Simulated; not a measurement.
# GaC (quartet): PBE0, B3LYP, r2SCAN0 over a scan of the distance C1–Ga2, cc-pVDZ, part 2 of 3

Gaussian basis; cc-pVDZ, all electrons in the functionals. Earlier steps stand in the parts before.

## 12. PBE0, 6.847 Å

in.yaml

```yaml
crystal:
  periodic: [false, false, false]
  atoms:
    - {symbol: C, position_ang: [0.000000, 0.000000, 0.000000]}
    - {symbol: Ga, position_ang: [0.000000, 0.000000, 6.847000]}
basis:
  gaussian: {orbitals: cc-pVDZ}
magnetization: {spin_polarized: true, initial_magnetization: 3}
hamiltonian: {xc: {name: PBE0}}
output: {forces: true, orbitals: {seedname: orbitals}}
```

On the command line:

```bash
> dft run in.yaml --threads 1 --pin off --events-out ev --progress --plain --max-ram 2393MiB
```

The program printed, shortened:

```text
Functional definition: PBE0
  name "PBE0"
  cite "Adamo & Barone, J. Chem. Phys. 110, 6158 (1999) doi:10.1063/1.478522"
  cite "Perdew, Burke & Ernzerhof, Phys. Rev. Lett. 77, 3865 (1996) doi:10.1103/PhysRevLett.77.3865"
  parent pbe
[...]
457 factors; integrals over basis functions are off by at most 1.9e-4 eV
[...]
mean field -53397.51795551 eV, -1962.3225907273 hartree, gradient 9.8e-10 eV, S^2 3.755076; 5 other end points of the search recorded, 0 dependent functions left out
[...]
reference -53397.51798241 eV, -1962.3225917159 hartree; 20, 17 occupied and 21, 24 virtual orbitals, 457 factors
Total energy: -53397.51798241 eV, -1962.3225917159 hartree
Atom 0 at     0.000000     0.000000     0.000000 Å, force     0.000000    -0.000000     0.026619 eV/Å
Atom 1 at     0.000000     0.000000     6.847000 Å, force     0.000000     0.000000    -0.026619 eV/Å
Dipole moment:    -0.000000     0.000000     0.537430 e Å
```

Wall time 6 s (1 thread of Arm Neoverse V2, shared host).

From the report: ⟨S²⟩ of the determinant 3.755 (pure quartet: 3.75).

From 2.002 Å: +3.198 eV.

## 13. B3LYP, 1.630 Å

in.yaml

```yaml
crystal:
  periodic: [false, false, false]
  atoms:
    - {symbol: C, position_ang: [0.000000, 0.000000, 0.000000]}
    - {symbol: Ga, position_ang: [0.000000, 0.000000, 1.630000]}
basis:
  gaussian: {orbitals: cc-pVDZ}
magnetization: {spin_polarized: true, initial_magnetization: 3}
hamiltonian: {xc: {name: B3LYP}}
```

Same command.

The program printed, shortened:

```text
Functional definition: B3LYP
  name "B3LYP"
  cite "Stephens, Devlin, Chabalowski & Frisch, J. Phys. Chem. 98, 11623 (1994) doi:10.1021/j100096a001"
  cite "Becke, Phys. Rev. A 38, 3098 (1988) doi:10.1103/PhysRevA.38.3098"
  cite "Lee, Yang & Parr, Phys. Rev. B 37, 785 (1988) doi:10.1103/PhysRevB.37.785"
  cite "Vosko, Wilk & Nusair, Can. J. Phys. 58, 1200 (1980) doi:10.1139/p80-159"
[...]
457 factors; integrals over basis functions are off by at most 7.1e-4 eV
[...]
mean field -53408.80557525 eV, -1962.7374031016 hartree, gradient 4.2e-5 eV, S^2 3.754280; 0 other end points of the search recorded, 0 dependent functions left out
reference -53408.80574456 eV, -1962.7374093238 hartree; 20, 17 occupied and 21, 24 virtual orbitals, 457 factors
Total energy: -53408.80574456 eV, -1962.7374093238 hartree
```

Run time: 0.96 s. Hardware: 1 thread of Arm Neoverse V2, shared host.

From the report: ⟨S²⟩ of the determinant 3.754 (pure quartet: 3.75).

## 14. B3LYP, 1.834 Å

in.yaml: that of step 13 with these lines changed.

```diff
@@ -4,3 +4,3 @@
     - {symbol: C, position_ang: [0.000000, 0.000000, 0.000000]}
-    - {symbol: Ga, position_ang: [0.000000, 0.000000, 1.630000]}
+    - {symbol: Ga, position_ang: [0.000000, 0.000000, 1.834000]}
 basis:
```

The command is unchanged.

The program printed, shortened:

```text
Functional definition: B3LYP
  name "B3LYP"
  cite "Stephens, Devlin, Chabalowski & Frisch, J. Phys. Chem. 98, 11623 (1994) doi:10.1021/j100096a001"
  cite "Becke, Phys. Rev. A 38, 3098 (1988) doi:10.1103/PhysRevA.38.3098"
  cite "Lee, Yang & Parr, Phys. Rev. B 37, 785 (1988) doi:10.1103/PhysRevB.37.785"
  cite "Vosko, Wilk & Nusair, Can. J. Phys. 58, 1200 (1980) doi:10.1139/p80-159"
[...]
457 factors; integrals over basis functions are off by at most 5.8e-4 eV
[...]
mean field -53410.09928698 eV, -1962.7849461308 hartree, gradient 3.8e-5 eV, S^2 3.754190; 0 other end points of the search recorded, 0 dependent functions left out
reference -53410.09945453 eV, -1962.7849522881 hartree; 20, 17 occupied and 21, 24 virtual orbitals, 457 factors
Total energy: -53410.09945453 eV, -1962.7849522881 hartree
```

Wall time 0.99 s (1 thread of Arm Neoverse V2, shared host).

From the report: ⟨S²⟩ of the determinant 3.754 (pure quartet: 3.75).

## 15. B3LYP, 2.002 Å

in.yaml: that of step 14 with these lines changed.

```diff
@@ -4,3 +4,3 @@
     - {symbol: C, position_ang: [0.000000, 0.000000, 0.000000]}
-    - {symbol: Ga, position_ang: [0.000000, 0.000000, 1.834000]}
+    - {symbol: Ga, position_ang: [0.000000, 0.000000, 2.001600]}
 basis:
```

Same command.

The program printed, shortened:

```text
Functional definition: B3LYP
  name "B3LYP"
  cite "Stephens, Devlin, Chabalowski & Frisch, J. Phys. Chem. 98, 11623 (1994) doi:10.1021/j100096a001"
  cite "Becke, Phys. Rev. A 38, 3098 (1988) doi:10.1103/PhysRevA.38.3098"
  cite "Lee, Yang & Parr, Phys. Rev. B 37, 785 (1988) doi:10.1103/PhysRevB.37.785"
  cite "Vosko, Wilk & Nusair, Can. J. Phys. 58, 1200 (1980) doi:10.1139/p80-159"
[...]
457 factors; integrals over basis functions are off by at most 5.1e-4 eV
[...]
mean field -53410.35166510 eV, -1962.7942208558 hartree, gradient 6.8e-5 eV, S^2 3.754048; 0 other end points of the search recorded, 0 dependent functions left out
reference -53410.35183268 eV, -1962.7942270143 hartree; 20, 17 occupied and 21, 24 virtual orbitals, 457 factors
Total energy: -53410.35183268 eV, -1962.7942270143 hartree
```

It took 0.99 s on 1 thread of Arm Neoverse V2, shared host.

From the report: ⟨S²⟩ of the determinant 3.754 (pure quartet: 3.75).

## 16. B3LYP, 2.248 Å

in.yaml: that of step 15 with these lines changed.

```diff
@@ -4,3 +4,3 @@
     - {symbol: C, position_ang: [0.000000, 0.000000, 0.000000]}
-    - {symbol: Ga, position_ang: [0.000000, 0.000000, 2.001600]}
+    - {symbol: Ga, position_ang: [0.000000, 0.000000, 2.248000]}
 basis:
```

Launched as before.

The program printed, shortened:

```text
Functional definition: B3LYP
  name "B3LYP"
  cite "Stephens, Devlin, Chabalowski & Frisch, J. Phys. Chem. 98, 11623 (1994) doi:10.1021/j100096a001"
  cite "Becke, Phys. Rev. A 38, 3098 (1988) doi:10.1103/PhysRevA.38.3098"
  cite "Lee, Yang & Parr, Phys. Rev. B 37, 785 (1988) doi:10.1103/PhysRevB.37.785"
  cite "Vosko, Wilk & Nusair, Can. J. Phys. 58, 1200 (1980) doi:10.1139/p80-159"
[...]
457 factors; integrals over basis functions are off by at most 5.1e-4 eV
[...]
mean field -53410.17124293 eV, -1962.7875904634 hartree, gradient 6.2e-6 eV, S^2 3.753659; 0 other end points of the search recorded, 0 dependent functions left out
reference -53410.17141061 eV, -1962.7875966255 hartree; 20, 17 occupied and 21, 24 virtual orbitals, 457 factors
Total energy: -53410.17141061 eV, -1962.7875966255 hartree
```

Wall time 0.96 s (1 thread of Arm Neoverse V2, shared host).

From the report: ⟨S²⟩ of the determinant 3.754 (pure quartet: 3.75).

From 2.002 Å: +0.180 eV.

## 17. B3LYP, 2.490 Å

in.yaml: that of step 16 with these lines changed.

```diff
@@ -4,3 +4,3 @@
     - {symbol: C, position_ang: [0.000000, 0.000000, 0.000000]}
-    - {symbol: Ga, position_ang: [0.000000, 0.000000, 2.248000]}
+    - {symbol: Ga, position_ang: [0.000000, 0.000000, 2.490000]}
 basis:
```

Launched as before.

The program printed, shortened:

```text
Functional definition: B3LYP
  name "B3LYP"
  cite "Stephens, Devlin, Chabalowski & Frisch, J. Phys. Chem. 98, 11623 (1994) doi:10.1021/j100096a001"
  cite "Becke, Phys. Rev. A 38, 3098 (1988) doi:10.1103/PhysRevA.38.3098"
  cite "Lee, Yang & Parr, Phys. Rev. B 37, 785 (1988) doi:10.1103/PhysRevB.37.785"
  cite "Vosko, Wilk & Nusair, Can. J. Phys. 58, 1200 (1980) doi:10.1139/p80-159"
[...]
457 factors; integrals over basis functions are off by at most 6.2e-4 eV
[...]
mean field -53409.75981651 eV, -1962.7724708211 hartree, gradient 8.2e-5 eV, S^2 3.753165; 0 other end points of the search recorded, 0 dependent functions left out
reference -53409.75998521 eV, -1962.7724770208 hartree; 20, 17 occupied and 21, 24 virtual orbitals, 457 factors
Total energy: -53409.75998521 eV, -1962.7724770208 hartree
```

Wall time 0.96 s (1 thread of Arm Neoverse V2, shared host).

From the report: ⟨S²⟩ of the determinant 3.753 (pure quartet: 3.75).

From 2.002 Å: +0.592 eV.

## 18. B3LYP, 2.751 Å

in.yaml: that of step 17 with these lines changed.

```diff
@@ -4,3 +4,3 @@
     - {symbol: C, position_ang: [0.000000, 0.000000, 0.000000]}
-    - {symbol: Ga, position_ang: [0.000000, 0.000000, 2.490000]}
+    - {symbol: Ga, position_ang: [0.000000, 0.000000, 2.751000]}
 basis:
```

Launched as before.

The program printed, shortened:

```text
Functional definition: B3LYP
  name "B3LYP"
  cite "Stephens, Devlin, Chabalowski & Frisch, J. Phys. Chem. 98, 11623 (1994) doi:10.1021/j100096a001"
  cite "Becke, Phys. Rev. A 38, 3098 (1988) doi:10.1103/PhysRevA.38.3098"
  cite "Lee, Yang & Parr, Phys. Rev. B 37, 785 (1988) doi:10.1103/PhysRevB.37.785"
  cite "Vosko, Wilk & Nusair, Can. J. Phys. 58, 1200 (1980) doi:10.1139/p80-159"
[...]
457 factors; integrals over basis functions are off by at most 5.5e-4 eV
[...]
mean field -53409.27040540 eV, -1962.7544852945 hartree, gradient 1.8e-5 eV, S^2 3.752701; 1 other end points of the search recorded, 0 dependent functions left out
reference -53409.27057802 eV, -1962.7544916385 hartree; 20, 17 occupied and 21, 24 virtual orbitals, 457 factors
Total energy: -53409.27057802 eV, -1962.7544916385 hartree
```

It took 1 s on 1 thread of Arm Neoverse V2, shared host.

From the report: ⟨S²⟩ of the determinant 3.753 (pure quartet: 3.75).

From 2.002 Å: +1.081 eV.

## 19. B3LYP, 3.159 Å

in.yaml: that of step 18 with these lines changed.

```diff
@@ -4,3 +4,3 @@
     - {symbol: C, position_ang: [0.000000, 0.000000, 0.000000]}
-    - {symbol: Ga, position_ang: [0.000000, 0.000000, 2.751000]}
+    - {symbol: Ga, position_ang: [0.000000, 0.000000, 3.159000]}
 basis:
```

Launched as before.

The program printed, shortened:

```text
Functional definition: B3LYP
  name "B3LYP"
  cite "Stephens, Devlin, Chabalowski & Frisch, J. Phys. Chem. 98, 11623 (1994) doi:10.1021/j100096a001"
  cite "Becke, Phys. Rev. A 38, 3098 (1988) doi:10.1103/PhysRevA.38.3098"
  cite "Lee, Yang & Parr, Phys. Rev. B 37, 785 (1988) doi:10.1103/PhysRevB.37.785"
  cite "Vosko, Wilk & Nusair, Can. J. Phys. 58, 1200 (1980) doi:10.1139/p80-159"
[...]
457 factors; integrals over basis functions are off by at most 4.8e-4 eV
[...]
mean field -53408.59769903 eV, -1962.7297637915 hartree, gradient 3.1e-5 eV, S^2 3.752490; 5 other end points of the search recorded, 0 dependent functions left out
reference -53408.59787765 eV, -1962.7297703559 hartree; 20, 17 occupied and 21, 24 virtual orbitals, 457 factors
Total energy: -53408.59787765 eV, -1962.7297703559 hartree
```

Wall time 1.5 s (1 thread of Arm Neoverse V2, shared host).

From the report: ⟨S²⟩ of the determinant 3.752 (pure quartet: 3.75).

From 2.002 Å: +1.754 eV.

## 20. B3LYP, 3.660 Å

in.yaml: that of step 19 with these lines changed.

```diff
@@ -4,3 +4,3 @@
     - {symbol: C, position_ang: [0.000000, 0.000000, 0.000000]}
-    - {symbol: Ga, position_ang: [0.000000, 0.000000, 3.159000]}
+    - {symbol: Ga, position_ang: [0.000000, 0.000000, 3.660000]}
 basis:
```

The command is unchanged.

The program printed, shortened:

```text
Functional definition: B3LYP
  name "B3LYP"
  cite "Stephens, Devlin, Chabalowski & Frisch, J. Phys. Chem. 98, 11623 (1994) doi:10.1021/j100096a001"
  cite "Becke, Phys. Rev. A 38, 3098 (1988) doi:10.1103/PhysRevA.38.3098"
  cite "Lee, Yang & Parr, Phys. Rev. B 37, 785 (1988) doi:10.1103/PhysRevB.37.785"
  cite "Vosko, Wilk & Nusair, Can. J. Phys. 58, 1200 (1980) doi:10.1139/p80-159"
[...]
457 factors; integrals over basis functions are off by at most 5.3e-4 eV
[...]
mean field -53408.05129900 eV, -1962.7096839609 hartree, gradient 4.4e-6 eV, S^2 3.753286; 5 other end points of the search recorded, 0 dependent functions left out
reference -53408.05148258 eV, -1962.7096907073 hartree; 20, 17 occupied and 21, 24 virtual orbitals, 457 factors
Total energy: -53408.05148258 eV, -1962.7096907073 hartree
```

Wall time 3 s (1 thread of Arm Neoverse V2, shared host).

From the report: ⟨S²⟩ of the determinant 3.753 (pure quartet: 3.75).

From 2.002 Å: +2.300 eV.

## 21. B3LYP, 4.367 Å

in.yaml: that of step 20 with these lines changed.

```diff
@@ -4,3 +4,3 @@
     - {symbol: C, position_ang: [0.000000, 0.000000, 0.000000]}
-    - {symbol: Ga, position_ang: [0.000000, 0.000000, 3.660000]}
+    - {symbol: Ga, position_ang: [0.000000, 0.000000, 4.367000]}
 basis:
```

Launched as before.

The program printed, shortened:

```text
Functional definition: B3LYP
  name "B3LYP"
  cite "Stephens, Devlin, Chabalowski & Frisch, J. Phys. Chem. 98, 11623 (1994) doi:10.1021/j100096a001"
  cite "Becke, Phys. Rev. A 38, 3098 (1988) doi:10.1103/PhysRevA.38.3098"
  cite "Lee, Yang & Parr, Phys. Rev. B 37, 785 (1988) doi:10.1103/PhysRevB.37.785"
  cite "Vosko, Wilk & Nusair, Can. J. Phys. 58, 1200 (1980) doi:10.1139/p80-159"
[...]
457 factors; integrals over basis functions are off by at most 3.3e-4 eV
[...]
mean field -53407.69041821 eV, -1962.6964218366 hartree, gradient 2.1e-6 eV, S^2 3.753503; 5 other end points of the search recorded, 0 dependent functions left out
reference -53407.69061702 eV, -1962.6964291424 hartree; 20, 17 occupied and 21, 24 virtual orbitals, 457 factors
Total energy: -53407.69061702 eV, -1962.6964291424 hartree
```

Wall time 3.2 s (1 thread of Arm Neoverse V2, shared host).

From the report: ⟨S²⟩ of the determinant 3.754 (pure quartet: 3.75).

From 2.002 Å: +2.661 eV.

## 22. B3LYP, 5.405 Å

in.yaml: that of step 21 with these lines changed.

```diff
@@ -4,3 +4,3 @@
     - {symbol: C, position_ang: [0.000000, 0.000000, 0.000000]}
-    - {symbol: Ga, position_ang: [0.000000, 0.000000, 4.367000]}
+    - {symbol: Ga, position_ang: [0.000000, 0.000000, 5.405000]}
 basis:
```

Launched as before.

The program printed, shortened:

```text
Functional definition: B3LYP
  name "B3LYP"
  cite "Stephens, Devlin, Chabalowski & Frisch, J. Phys. Chem. 98, 11623 (1994) doi:10.1021/j100096a001"
  cite "Becke, Phys. Rev. A 38, 3098 (1988) doi:10.1103/PhysRevA.38.3098"
  cite "Lee, Yang & Parr, Phys. Rev. B 37, 785 (1988) doi:10.1103/PhysRevB.37.785"
  cite "Vosko, Wilk & Nusair, Can. J. Phys. 58, 1200 (1980) doi:10.1139/p80-159"
[...]
457 factors; integrals over basis functions are off by at most 4.0e-4 eV
[...]
mean field -53407.47792169 eV, -1962.6886127335 hartree, gradient 5.2e-6 eV, S^2 3.753654; 10 other end points of the search recorded, 0 dependent functions left out
reference -53407.47812709 eV, -1962.6886202816 hartree; 20, 17 occupied and 21, 24 virtual orbitals, 457 factors
Total energy: -53407.47812709 eV, -1962.6886202816 hartree
```

Run time: 8 s. Hardware: 1 thread of Arm Neoverse V2, shared host.

From the report: ⟨S²⟩ of the determinant 3.754 (pure quartet: 3.75).

From 2.002 Å: +2.874 eV.

## 23. B3LYP, 6.847 Å

in.yaml: that of step 22 with these lines changed.

```diff
@@ -4,3 +4,3 @@
     - {symbol: C, position_ang: [0.000000, 0.000000, 0.000000]}
-    - {symbol: Ga, position_ang: [0.000000, 0.000000, 5.405000]}
+    - {symbol: Ga, position_ang: [0.000000, 0.000000, 6.847000]}
 basis:
```

The command is unchanged.

The program printed, shortened:

```text
Functional definition: B3LYP
  name "B3LYP"
  cite "Stephens, Devlin, Chabalowski & Frisch, J. Phys. Chem. 98, 11623 (1994) doi:10.1021/j100096a001"
  cite "Becke, Phys. Rev. A 38, 3098 (1988) doi:10.1103/PhysRevA.38.3098"
  cite "Lee, Yang & Parr, Phys. Rev. B 37, 785 (1988) doi:10.1103/PhysRevB.37.785"
  cite "Vosko, Wilk & Nusair, Can. J. Phys. 58, 1200 (1980) doi:10.1139/p80-159"
[...]
457 factors; integrals over basis functions are off by at most 1.9e-4 eV
[...]
mean field -53407.38583431 eV, -1962.6852285846 hartree, gradient 4.6e-6 eV, S^2 3.753879; 5 other end points of the search recorded, 0 dependent functions left out
reference -53407.38605245 eV, -1962.6852366009 hartree; 20, 17 occupied and 21, 24 virtual orbitals, 457 factors
Total energy: -53407.38605245 eV, -1962.6852366009 hartree
```

It took 4.1 s on 1 thread of Arm Neoverse V2, shared host.

From the report: ⟨S²⟩ of the determinant 3.754 (pure quartet: 3.75).

From 2.002 Å: +2.966 eV.

## 24. r2SCAN0, 1.630 Å

in.yaml

```yaml
crystal:
  periodic: [false, false, false]
  atoms:
    - {symbol: C, position_ang: [0.000000, 0.000000, 0.000000]}
    - {symbol: Ga, position_ang: [0.000000, 0.000000, 1.630000]}
basis:
  gaussian: {orbitals: cc-pVDZ}
magnetization: {spin_polarized: true, initial_magnetization: 3}
hamiltonian: {xc: {name: r2SCAN0}}
```

Same command.

The program printed, shortened:

```text
Functional definition: r2SCAN0
  name "r2SCAN0"
  cite "Bursch, Neugebauer, Ehlert & Grimme, J. Chem. Phys. 156, 134105 (2022) doi:10.1063/5.0086040"
  cite "Furness, Kaplan, Ning, Perdew & Sun, J. Phys. Chem. Lett. 11, 8208 (2020) doi:10.1021/acs.jpclett.0c02405"
  cite "Furness, Kaplan, Ning, Perdew & Sun, J. Phys. Chem. Lett. 11, 9248 (2020) doi:10.1021/acs.jpclett.0c03077"
  parent r2scan
[...]
457 factors; integrals over basis functions are off by at most 7.1e-4 eV
[...]
mean field -53405.70077358 eV, -1962.6233037448 hartree, gradient 1.0e-5 eV, S^2 3.756540; 1 other end points of the search recorded, 0 dependent functions left out
reference -53405.70078216 eV, -1962.6233040604 hartree; 20, 17 occupied and 21, 24 virtual orbitals, 457 factors
Total energy: -53405.70078216 eV, -1962.6233040604 hartree
```

Run time: 2.3 s. Hardware: 1 thread of Arm Neoverse V2, shared host.

From the report: ⟨S²⟩ of the determinant 3.757 (pure quartet: 3.75).

## 25. r2SCAN0, 1.834 Å

in.yaml: that of step 24 with these lines changed.

```diff
@@ -4,3 +4,3 @@
     - {symbol: C, position_ang: [0.000000, 0.000000, 0.000000]}
-    - {symbol: Ga, position_ang: [0.000000, 0.000000, 1.630000]}
+    - {symbol: Ga, position_ang: [0.000000, 0.000000, 1.834000]}
 basis:
```

Launched as before.

The program printed, shortened:

```text
Functional definition: r2SCAN0
  name "r2SCAN0"
  cite "Bursch, Neugebauer, Ehlert & Grimme, J. Chem. Phys. 156, 134105 (2022) doi:10.1063/5.0086040"
  cite "Furness, Kaplan, Ning, Perdew & Sun, J. Phys. Chem. Lett. 11, 8208 (2020) doi:10.1021/acs.jpclett.0c02405"
  cite "Furness, Kaplan, Ning, Perdew & Sun, J. Phys. Chem. Lett. 11, 9248 (2020) doi:10.1021/acs.jpclett.0c03077"
  parent r2scan
[...]
457 factors; integrals over basis functions are off by at most 5.8e-4 eV
[...]
mean field -53406.96551312 eV, -1962.6697820657 hartree, gradient 8.0e-5 eV, S^2 3.756294; 0 other end points of the search recorded, 0 dependent functions left out
reference -53406.96552163 eV, -1962.6697823786 hartree; 20, 17 occupied and 21, 24 virtual orbitals, 457 factors
Total energy: -53406.96552163 eV, -1962.6697823786 hartree
```

It took 2 s on 1 thread of Arm Neoverse V2, shared host.

From the report: ⟨S²⟩ of the determinant 3.756 (pure quartet: 3.75).

(Part 2 of 3 ends here.)
